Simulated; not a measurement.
# CaMgF4: one candidate of a structure search, part 3 of 4

Aim: relax a trial structure of CaMgF4 and see where it ends.

DFT PBE, scalar-relativistic, plane waves, PAW. Earlier steps stand in the parts before.

## 5. Full relaxation

The end of the coarse run is made exact in the group found at a tolerance of 0.06 Å and reduced to its primitive cell.

Input file input.yaml:

```yaml
crystal:
  lattice:
    - [3.7918432413, 0.0, 0.0]
    - [-1.8959216206, 3.2838325741, 0.0]
    - [0.0, 0.0, 5.7002242087]
  atoms:
    - { symbol: Ca, position: [0.0, 0.0, 0.0] }
    - { symbol: Mg, position: [0.0, 0.0, 0.5] }
    - { symbol: F, position: [0.3333333333, 0.6666666667, 0.7414036805] }
    - { symbol: F, position: [0.3333333333, 0.6666666667, 0.2585963195] }
    - { symbol: F, position: [0.6666666667, 0.3333333333, 0.7414036805] }
    - { symbol: F, position: [0.6666666667, 0.3333333333, 0.2585963195] }
basis:
  ecutwfc: 420
kpoints:
  mp_grid: { grid: [12, 12, 6] }
hamiltonian:
  xc: pbe
scf:
  occupations: { method: gaussian, width: 0.02 }
output:
  forces: true
  stress: true
  eigenvalues: true
  write_density: true
  write_potential: true
  elf: true
  volumetric_format: npy
relax:
  adjacent_minimum: "off"
  f_tol: 0.01
  max_steps: 80
  cell: { stress_tol: 0.05 }
```

The run is started by

```sh
> dft run input.yaml --threads 1 --pin off --max-ram 2560MiB --backend cpu --events-out ev --progress --plain --runs-dir out
```

The log of the run:

```text
Warning: RAYON_NUM_THREADS=1 ignored (pool sized by the plan → 1); use --threads N
Engine: dft, x86_64-unknown-linux-gnu
Pseudopotentials: kind: paw
Pseudopotential: Ca, paw, valence charge 10, recommended cutoff 420 eV (normal), Ca.paw
Pseudopotential: Mg, paw, valence charge 10, recommended cutoff 420 eV (normal), Mg.paw
Pseudopotential: F, paw, valence charge 7, recommended cutoff 420 eV (normal), F.paw
Functional definition: PBE
  parameter kappa = 0.804
  parameter beta = 0.06672455060314922
  exchange = pbe_x(kappa = kappa, mu = beta*pi^2/3)
  correlation = pbe_c(beta = beta)
Crystal: 6 atoms, lattice volume = 70.978 Å³
Basis set: ecut = 420 eV, 1399 PW (Γ), exchange–correlation on 54×54×80 points (8 copies of the dense FFT grid, shifted against one another)
Bands: 30, of which v1, the nominal top of the filled ones, is band 24 counted from 1 (23 counted from 0)
Symmetry: 24 space group operations
Space group: P6/mmm (ITA 191), of the structure as read, at distance tolerance 4.1e-5 Å
k-points: 76 of 864
Non-local potential: Ca, projectors of the file, l = 0: 3, l = 1: 2, l = 2: 2
Non-local potential: Mg, projectors of the file, l = 0: 3, l = 1: 2, l = 2: 1
Non-local potential: F, projectors of the file, l = 0: 2, l = 1: 2, l = 2: 1
PAW form: soft (Blöchl's): semilocal exchange-correlation on the pseudo side does not see the compensation charge
PAW one-centre angular grid: Ca, 110 points (default); XC on 64 Gauss nodes
PAW one-centre angular grid: Mg, 110 points (default); XC on 64 Gauss nodes
PAW one-centre angular grid: F, 110 points (default); XC on 64 Gauss nodes
Initial density: superposition of atomic densities (neutral atoms: chi_scale 0, normalization atom), corrected by the library's trained network
Initial wavefunctions: pseudopotential atomic-orbital guess
Functional: x = pbe(κ = 0.804, μ = 0.2195149727645171), c = pbe(β = 0.06672455060314922)
SCF iter   1: F=—  HF=-6978.586755 eV  |F-HF|=—  |Δ(HF+E_count)|=         —  Δρ=2.77e-3  dr2=1.17e-2  ethr=1.77e-3  ⟨swp⟩=7.8  Hψ=11918  notcnv=0  defer=1
preconditioner: auto → Resta (q_TF=auto, 2.556 Å⁻¹)  ε∞=4.1  [insulator: Δε(μ)=2.253 eV  Ē_g=15.362 eV  σ=0.020 eV  W_gap=1.00  n_scr=22 (ndim 8)  ℏωp=27.2 eV  f_vac=0.001  D(μ)=0.00/eV (n_scr^D=0)  ε∞_Penn≈4.1]
SCF iter   2: F=—  HF=-6978.585912 eV  |F-HF|=—  |Δ(HF+E_count)|=   8.44e-4  Δρ=1.65e-3  dr2=2.87e-3  ethr=2.44e-5  ⟨swp⟩=3.0  Hψ=4922  notcnv=0  defer=118
SCF iter   3: F=—  HF=-6978.585645 eV  |F-HF|=—  |Δ(HF+E_count)|=   2.67e-4  Δρ=9.35e-4  dr2=8.71e-4  ethr=5.99e-6  ⟨swp⟩=2.0  Hψ=3418  notcnv=0  defer=118
SCF iter   4: F=—  HF=-6978.585465 eV  |F-HF|=—  |Δ(HF+E_count)|=   1.80e-4  Δρ=2.57e-4  dr2=5.36e-5  ethr=1.81e-6  ⟨swp⟩=2.0  Hψ=3396  notcnv=0  defer=118
SCF iter   5: F=—  HF=-6978.584902 eV  |F-HF|=—  |Δ(HF+E_count)|=   5.63e-4  Δρ=8.98e-5  dr2=4.74e-6  ethr=1.12e-7  ⟨swp⟩=2.0  Hψ=3884  notcnv=0  defer=118
SCF iter   6: F=—  HF=-6978.584902 eV  |F-HF|=—  |Δ(HF+E_count)|=   2.04e-7  Δρ=3.43e-5  dr2=9.92e-7  ethr=9.88e-9  ⟨swp⟩=2.1  Hψ=3469  notcnv=0  defer=118
SCF iter   7: F=-6978.584902 eV  HF=-6978.584902 eV  |F-HF|=1.23e-9  |Δ(HF+E_count)|=   1.45e-7  Δρ=4.49e-6  dr2=1.54e-8  ethr=2.08e-10  ⟨swp⟩=10.8  Hψ=16234  notcnv=0
SCF 1 converged in 7 iterations: F = -6978.584902 eV  dr2 = 1.54e-8
relax step   1: F+E_penalty+E_count = -6978.58490163 eV  Δ(F+E_penalty+E_count) = +0.000e0 eV  max|allowed force component| = 4.147e-3 eV/Å  Δτ_max = 0.0000 Å  P = +0.064 GPa  Ω = 70.978 Å³  (7 SCF iters, dr2 threshold 1.00e-7 eV, accepted)
Crystal: 6 atoms, lattice volume = 71.044 Å³
Initial density: handed on by an earlier stage of this run
Initial wavefunctions: those handed on with the density
iter 1 solved again at ethr=3.30e-8 eV; its pass at ethr=3.10e-3 eV (dr2=1.58e-5 eV) is discarded
SCF iter   1: F=—  HF=-6978.585206 eV  |F-HF|=—  |Δ(HF+E_count)|=         —  Δρ=2.10e-4  dr2=1.72e-5  ethr=3.30e-8  ⟨swp⟩=2.5  Hψ=10417  notcnv=0
preconditioner: auto → Resta (q_TF=auto, 2.556 Å⁻¹)  ε∞=4.2  [insulator: Δε(μ)=2.247 eV  Ē_g=15.282 eV  σ=0.020 eV  W_gap=1.00  n_scr=22 (ndim 8)  ℏωp=27.2 eV  f_vac=0.001  D(μ)=0.00/eV (n_scr^D=0)  ε∞_Penn≈4.2]
SCF iter   2: F=—  HF=-6978.584644 eV  |F-HF|=—  |Δ(HF+E_count)|=   5.62e-4  Δρ=1.15e-4  dr2=3.63e-6  ethr=3.30e-8  ⟨swp⟩=2.0  Hψ=3702  notcnv=0
SCF iter   3: F=—  HF=-6978.584643 eV  |F-HF|=—  |Δ(HF+E_count)|=   6.65e-7  Δρ=4.08e-5  dr2=8.80e-7  ethr=7.55e-9  ⟨swp⟩=2.0  Hψ=3190  notcnv=0
SCF iter   4: F=—  HF=-6978.584643 eV  |F-HF|=—  |Δ(HF+E_count)|=   1.79e-7  Δρ=8.78e-6  dr2=5.25e-8  ethr=1.83e-9  ⟨swp⟩=2.3  Hψ=3374  notcnv=0
SCF iter   5: F=-6978.584643 eV  HF=-6978.584643 eV  |F-HF|=5.17e-10  |Δ(HF+E_count)|=  3.09e-11  Δρ=1.93e-6  dr2=2.17e-9  ethr=5.87e-11  ⟨swp⟩=7.0  Hψ=12658  notcnv=0
SCF 2 converged in 5 iterations: F = -6978.584643 eV  dr2 = 2.17e-9
relax step   2: F+E_penalty+E_count = -6978.58464318 eV  Δ(F+E_penalty+E_count) = +2.584e-4 eV  max|allowed force component| = 5.408e-3 eV/Å  Δτ_max = 0.0014 Å  P = -0.004 GPa  Ω = 71.044 Å³  energy of the carried Pulay correction = -2.584e-4 eV  (5 SCF iters, dr2 threshold 2.82e-8 eV, rejected (line search))
Crystal: 6 atoms, lattice volume = 71.025 Å³
iter 1 solved again at ethr=6.09e-9 eV; its pass at ethr=3.10e-3 eV (dr2=2.92e-6 eV) is discarded
SCF iter   1: F=—  HF=-6978.585293 eV  |F-HF|=—  |Δ(HF+E_count)|=         —  Δρ=1.10e-4  dr2=3.24e-6  ethr=6.09e-9  ⟨swp⟩=2.8  Hψ=10474  notcnv=0
preconditioner: auto → Resta (q_TF=auto, 2.556 Å⁻¹)  ε∞=4.2  [insulator: Δε(μ)=2.243 eV  Ē_g=15.281 eV  σ=0.020 eV  W_gap=1.00  n_scr=22 (ndim 8)  ℏωp=27.2 eV  f_vac=0.001  D(μ)=0.00/eV (n_scr^D=0)  ε∞_Penn≈4.2]
SCF iter   2: F=—  HF=-6978.584735 eV  |F-HF|=—  |Δ(HF+E_count)|=   5.58e-4  Δρ=5.69e-5  dr2=7.34e-7  ethr=6.09e-9  ⟨swp⟩=2.0  Hψ=3724  notcnv=0
SCF iter   3: F=—  HF=-6978.584735 eV  |F-HF|=—  |Δ(HF+E_count)|=   5.39e-8  Δρ=1.03e-5  dr2=4.76e-8  ethr=1.53e-9  ⟨swp⟩=2.0  Hψ=3031  notcnv=0
SCF iter   4: F=—  HF=-6978.584735 eV  |F-HF|=—  |Δ(HF+E_count)|=  8.62e-10  Δρ=3.66e-6  dr2=8.39e-9  ethr=9.92e-11  ⟨swp⟩=2.1  Hψ=3350  notcnv=0
SCF iter   5: F=—  HF=-6978.584735 eV  |F-HF|=—  |Δ(HF+E_count)|=  2.99e-10  Δρ=1.42e-6  dr2=1.01e-9  ethr=1.75e-11  ⟨swp⟩=2.0  Hψ=3690  notcnv=0
SCF iter   6: F=-6978.584735 eV  HF=-6978.584735 eV  |F-HF|=2.64e-11  |Δ(HF+E_count)|=  9.09e-12  Δρ=2.74e-7  dr2=4.04e-11  ethr=1.00e-12  ⟨swp⟩=5.0  Hψ=11706  notcnv=0
SCF 3 converged in 6 iterations: F = -6978.584735 eV  dr2 = 4.04e-11
relax step   3: F+E_penalty+E_count = -6978.58473521 eV  Δ(F+E_penalty+E_count) = +1.664e-4 eV  max|allowed force component| = 4.396e-4 eV/Å  Δτ_max = 0.0007 Å  P = +0.009 GPa  Ω = 71.025 Å³  energy of the carried Pulay correction = -1.850e-4 eV  (6 SCF iters, accepted)
Initial wavefunctions: pseudopotential atomic-orbital guess (no wavefunctions were taken with the density)
iter 1 solved again at ethr=6.02e-7 eV; its pass at ethr=3.10e-3 eV (dr2=2.89e-4 eV) is discarded
SCF iter   1: F=—  HF=-6978.585456 eV  |F-HF|=—  |Δ(HF+E_count)|=         —  Δρ=1.37e-5  dr2=4.62e-8  ethr=6.02e-7  ⟨swp⟩=2.6  Hψ=16995  notcnv=0
eigensolver tolerance schedule: the retry pair's looser diagonalisation over-reported the residual by 6250.64 of it (diagonalisation noise at an unbounded share of the residual, at the tolerance the schedule requests for it); recorded, not acted on — ethr = c·dr2/N_el stays at c = 1.0e-1
preconditioner: auto → Resta (q_TF=auto, 2.556 Å⁻¹)  ε∞=4.2  [insulator: Δε(μ)=2.244 eV  Ē_g=15.282 eV  σ=0.020 eV  W_gap=1.00  n_scr=22 (ndim 8)  ℏωp=27.2 eV  f_vac=0.001  D(μ)=0.00/eV (n_scr^D=0)  ε∞_Penn≈4.2]
SCF iter   2: F=—  HF=-6978.584896 eV  |F-HF|=—  |Δ(HF+E_count)|=   5.59e-4  Δρ=8.75e-6  dr2=3.49e-8  ethr=9.62e-11  ⟨swp⟩=3.0  Hψ=5478  notcnv=0
SCF iter   3: F=—  HF=-6978.584896 eV  |F-HF|=—  |Δ(HF+E_count)|=  4.68e-10  Δρ=4.37e-6  dr2=7.09e-9  ethr=7.28e-11  ⟨swp⟩=2.9  Hψ=3492  notcnv=0
SCF iter   4: F=—  HF=-6978.584896 eV  |F-HF|=—  |Δ(HF+E_count)|=   7.28e-9  Δρ=8.89e-7  dr2=1.75e-10  ethr=1.48e-11  ⟨swp⟩=2.0  Hψ=3137  notcnv=0
SCF iter   5: F=-6978.584896 eV  HF=-6978.584896 eV  |F-HF|=3.64e-12  |Δ(HF+E_count)|=  4.36e-10  Δρ=6.39e-8  dr2=1.52e-12  ethr=1.00e-12  ⟨swp⟩=6.0  Hψ=10171  notcnv=0
SCF 4 converged in 5 iterations: F = -6978.584896 eV  dr2 = 1.52e-12
relax step   4: F+E_penalty+E_count = -6978.58489619 eV  Δ(F+E_penalty+E_count) = -1.610e-4 eV  max|allowed force component| = 4.357e-4 eV/Å  Δτ_max = 0.0000 Å  P = +0.015 GPa  Ω = 71.025 Å³  stress off target by 2.17e-2 GPa  SCF on the basis re-selected at this cell (its energy is not comparable with the rows above)  (5 SCF iters)
basis re-selected at this cell: Δ(F+E_penalty+E_count) = -1.610e-4 eV, ΔP = +0.006 GPa vs the last step (what re-selecting the basis moved, of the pressure what is left beyond the Pulay correction that the steps carried, after the strain that the cell walked since its last selection, with what the two solves' SCF thresholds leave and, on support functions, any second-order correction that the steps lacked; it is no measure of the basis error at this ecutwfc). This SCF's stress stands 2.17e-2 GPa from its target on what of the cell is left free (relax.cell.stress_tol is 5.00e-2 GPa) and its largest allowed force component is 4.36e-4 eV/Å (relax.f_tol is 1.00e-2 eV/Å): within both
SCF converged after 5 iterations
Free energy (F): -6978.584896 eV
Harris-Foulkes:  -6978.584896 eV  (|F-HF|=3.64e-12)
Internal energy: -6978.584896 eV  (E = F + TS)
E sigma→0 (E₀):  -6978.584896 eV
Fermi energy:    7.102598 eV
--- Per-component energies (eV) ---
  E_band       = -553.454564
  E_kinetic    = 1181.874263
  E_local      = -4055.706787  (includes V_loc(G=0)·N_el)
  E_nonlocal   = 451.745376
  E_hartree    = 1424.107497
  E_xc         = -487.496584
  E_vxc        = -620.439659  (∫ρ·V_xc dr)
  E_paw        = -1953.570971  (= ΣΔE_a)
  E_vpaw       = -359.150910  (= ΣTr[D̂ρ^β])
  E_aug_tail   = 0.008130  (compensation charges beyond the density's cutoff)
  E_ewald      = -3539.545822
  E_smearing   = -0.000000  (= −TS)
  E_closure    = 0.000000  (closes the sum)
  Σ components = -6978.584896   (vs F -6978.584896, Δ=0.00e0)
--- Forces (eV/Å), atoms counted from 1 ---
  atom   1  Ca     0.00000000    -0.00000000     0.00000000
  atom   2  Mg     0.00000000    -0.00000000     0.00000000
  atom   3  F     -0.00000000    -0.00000000     0.00043567
  atom   4  F     -0.00000000    -0.00000000    -0.00043567
  atom   5  F     -0.00000000     0.00000000     0.00043567
  atom   6  F     -0.00000000     0.00000000    -0.00043567
  max |Σ_I F_I| component: 7.40e-17 eV/Å
--- Stress (GPa, compression-positive) ---
        0.011230      -0.000000       0.000000
        0.000000       0.011230       0.000000
        0.000000       0.000000       0.021691
  P = ⅓ Tr σ = 0.0147 GPa (0.147 kbar)
--- Band table (eV; the first three rows and the last of 76) ---
  k-point 0: bands = ["-70.0800", "-36.9185", "-36.7867", "-36.7867", "-33.5350", "-16.1076", "-16.0705", "-14.3514", "-14.3514", "-14.3246", "-14.0215", "-13.8510", "0.9395", "1.9782", "1.9782", "2.4649", "2.4649", "3.5865", "3.8235", "4.6648", "4.6648", "4.7049", "4.7049", "4.9505", "8.2243", "11.0089", "12.1915", "12.1915", "12.7438", "12.7438"]
  k-point 1: bands = ["-70.0800", "-36.9186", "-36.7867", "-36.7867", "-33.5348", "-16.1825", "-15.9883", "-14.3514", "-14.3514", "-14.3344", "-14.0110", "-13.8620", "1.0724", "2.0084", "2.0084", "2.4299", "2.4299", "3.3472", "3.8921", "4.5874", "4.5874", "4.7838", "4.7838", "4.8712", "8.4483", "10.9733", "12.2078", "12.2078", "12.7431", "12.7431"]
  k-point 2: bands = ["-70.0800", "-36.9188", "-36.7867", "-36.7867", "-33.5344", "-16.2452", "-15.9107", "-14.3542", "-14.3514", "-14.3514", "-13.9832", "-13.8908", "1.4446", "2.0924", "2.0924", "2.3364", "2.3364", "2.7834", "4.0811", "4.5194", "4.5194", "4.6616", "4.8551", "4.8551", "9.0229", "10.6092", "12.2406", "12.2406", "12.3473", "12.7416"]
  k-point 75: bands = ["-70.0799", "-36.9184", "-36.7884", "-36.7884", "-33.5165", "-15.2990", "-15.2990", "-15.0280", "-15.0280", "-14.7058", "-14.0764", "-14.0764", "0.9629", "1.0811", "3.0010", "3.0010", "3.4083", "3.4083", "3.4157", "3.4157", "3.6535", "3.6535", "5.9220", "5.9429", "10.6626", "11.0197", "12.6800", "12.6800", "12.6892", "12.6892"]
--- Relaxed structure (3 steps of the walk, 2 accepted, 1 SCFs on fresh bases) ---
  F+E_penalty+E_count = -6978.58489619 eV   max|allowed force component| = 4.357e-4 eV/Å   (the final SCF, on the basis selected at the relaxed cell)
  cell:  # Å, volume = 71.0249 Å³
    - [3.7923223879779924, -2.8871188599871558e-11, 0.0]
    - [-1.896161193963993, 3.284247527343843, 0.0]
    - [0.0, 0.0, 5.702557742673912]
  atoms:
    - { symbol: Ca, position: [-1.7481209622303636e-36, 5.600150327565535e-37, 0.0] }
    - { symbol: Mg, position: [-3.182620572920566e-36, 8.654777778922642e-37, 0.49999999999999994] }
    - { symbol: F, position: [0.3333333333333332, 0.6666666666666665, 0.7412882556403568] }
    - { symbol: F, position: [0.3333333333333332, 0.6666666666666665, 0.25871174435964306] }
    - { symbol: F, position: [0.6666666666666665, 0.3333333333333333, 0.7412882556403568] }
    - { symbol: F, position: [0.6666666666666665, 0.3333333333333333, 0.25871174435964306] }
```

Wall time 18 s (1 thread of Intel Xeon 6975P-C (Granite Rapids), shared host); peak memory 0.49 GiB.

The steps of the relaxation:

```csv
step,E - E(step 1) (eV/cell),largest force component (eV/Å),pressure (GPa),volume (Å³)
1,0.0000,0.0041,0.06,70.98
2,0.0003,0.0054,0.00,71.04
3,0.0002,0.0004,0.01,71.02
4,0.0000,0.0004,0.01,71.02
```

Step 1 is the start. Step 4 repeats the geometry before it on a plane-wave basis chosen anew for that cell, so its energy need not be comparable with the rows above. Step 2 was tried and not accepted.

|  | before | after | change |
| --- | --- | --- | --- |
| a (Å) | 3.792 | 3.792 | 0.0 % |
| b (Å) | 3.792 | 3.792 | 0.0 % |
| c (Å) | 5.700 | 5.703 | 0.0 % |
| volume (Å³/atom) | 11.83 | 11.84 | +0.1 % |
| shortest distance (Å) | 2.189 | 2.189 | 0.0 % |
| space group (0.01 Å) | P6/mmm | P6/mmm | same |

Forces and stress were held to the start's 24 operations: a distortion of lower symmetry was not tested.

Density in a lattice plane of the grid's cell (edges 3.79 and 5.70 Å, at 0.000 of the third edge), which holds Ca and Mg.

Ten even steps from '0' (0.03 e/Å³) to '9' (29.34 e/Å³):
```
1110000000000011
1000000000000000
0000000000000000
0000000000000000
0000000000000000
0000000000000000
0000000000000000
1000000000000000
5310000000000013
9620000000000026
5310000000000013
1000000000000000
0000000000000000
0000000000000000
0000000000000000
0000000000000000
0000000000000000
1000000000000000
1110000000000011
2210000000000012
```
Columns run along the first of these edges and rows up along the second, over one cell in 16 and 20 even steps from the bottom left corner. Atoms in the plane (fractional): Ca at (1.00, 0.00), Mg at (1.00, 0.50).

ELF in the same plane.

Values, 12 rows by 8 columns:
```
0.85 0.83 0.26 0.02 0.03 0.02 0.26 0.83
0.55 0.27 0.04 0.05 0.05 0.05 0.04 0.27
0.03 0.03 0.06 0.05 0.04 0.05 0.06 0.03
0.03 0.02 0.07 0.06 0.05 0.06 0.07 0.02
0.44 0.29 0.02 0.05 0.04 0.05 0.02 0.29
0.19 0.41 0.03 0.02 0.02 0.02 0.03 0.41
0.44 0.29 0.02 0.05 0.04 0.05 0.02 0.29
0.03 0.02 0.07 0.06 0.05 0.06 0.07 0.02
0.03 0.03 0.06 0.05 0.04 0.05 0.06 0.03
0.55 0.27 0.04 0.05 0.05 0.05 0.04 0.27
0.85 0.83 0.26 0.02 0.03 0.02 0.26 0.83
0.74 0.85 0.54 0.01 0.01 0.01 0.54 0.85
```
Columns run along the first of these edges and rows up along the second, over one cell in 8 and 12 even steps from the bottom left corner. Atoms in the plane (fractional): Ca at (1.00, 0.00), Mg at (1.00, 0.50).

Both are smooth fields of the valence electrons: close to the nuclei they are not physical.

The highest ELF values outside the cores: 0.83 in the shell around F, 0.5 Å from F.

(Part 3 of 4 ends here.)
